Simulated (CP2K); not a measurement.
HfB:

```
Hf B
1.0
     3.26683    0.00000    0.00000
     1.63342    2.82916    0.00000
     1.63342    0.94305    2.66736
Hf B
1 1
Direct
  0.50000 0.50000 0.50000
  0.00000 0.00000 0.00000
```

Base run:

| Property | Result |
| --- | --- |
| Program | CP2K 2026.2 |
| Functional | PBE |
| Potentials or basis | GTH_POTENTIALS Hf GTH-PADE-q12, B GTH-PADE-q3; DZVP-MOLOPT-SR-GTH basis |
| Density cutoff | 6123 eV |
| k mesh | 10 × 10 × 10 |
| Occupations | fermi-dirac, width 0.05 eV |
| Spin | no spin polarisation |

Its results: band gap on the k mesh none (metal or under the smearing width); pressure 14.7 GPa.

Question: The run is repeated on the same cell with these changes: potentials or basis from GTH_POTENTIALS Hf GTH-PADE-q12, B GTH-PADE-q3; DZVP-MOLOPT-SR-GTH basis to GTH_POTENTIALS Hf GTH-PBE-q12, B GTH-BLYP-q3; DZVP-MOLOPT-SR-GTH basis; potentials from Hf GTH-PADE-q12 of GTH_POTENTIALS, B GTH-PADE-q3 of GTH_POTENTIALS to Hf GTH-PBE-q12 of GTH_POTENTIALS, B GTH-BLYP-q3 of GTH_POTENTIALS. What comes out?

Answer: Band gap on the k mesh none (metal or under the smearing width); pressure 29.2 GPa.

Caveats: the potentials were made for another functional, which shifts forces and pressure; spin-orbit coupling is left out, which moves the levels of the heavy elements; the basis of atomic orbitals isn't converged, which shifts pressures, moduli and gaps; the pressure on the cell as given is tens of GPa (some runs).

Cost: of two timed runs behind this (PBE band structure; inputs of 2 atoms), the shorter took 1.8 min of wall time and the longer 2 min, on one thread of Intel Xeon Platinum 8259CL (Skylake/Cascade Lake). Launch command: `OMP_NUM_THREADS=1 cp2k.psmp -i hfb_bands.inp -o hfb_bands.out`. The hosts were shared with other jobs, which can slow a run.
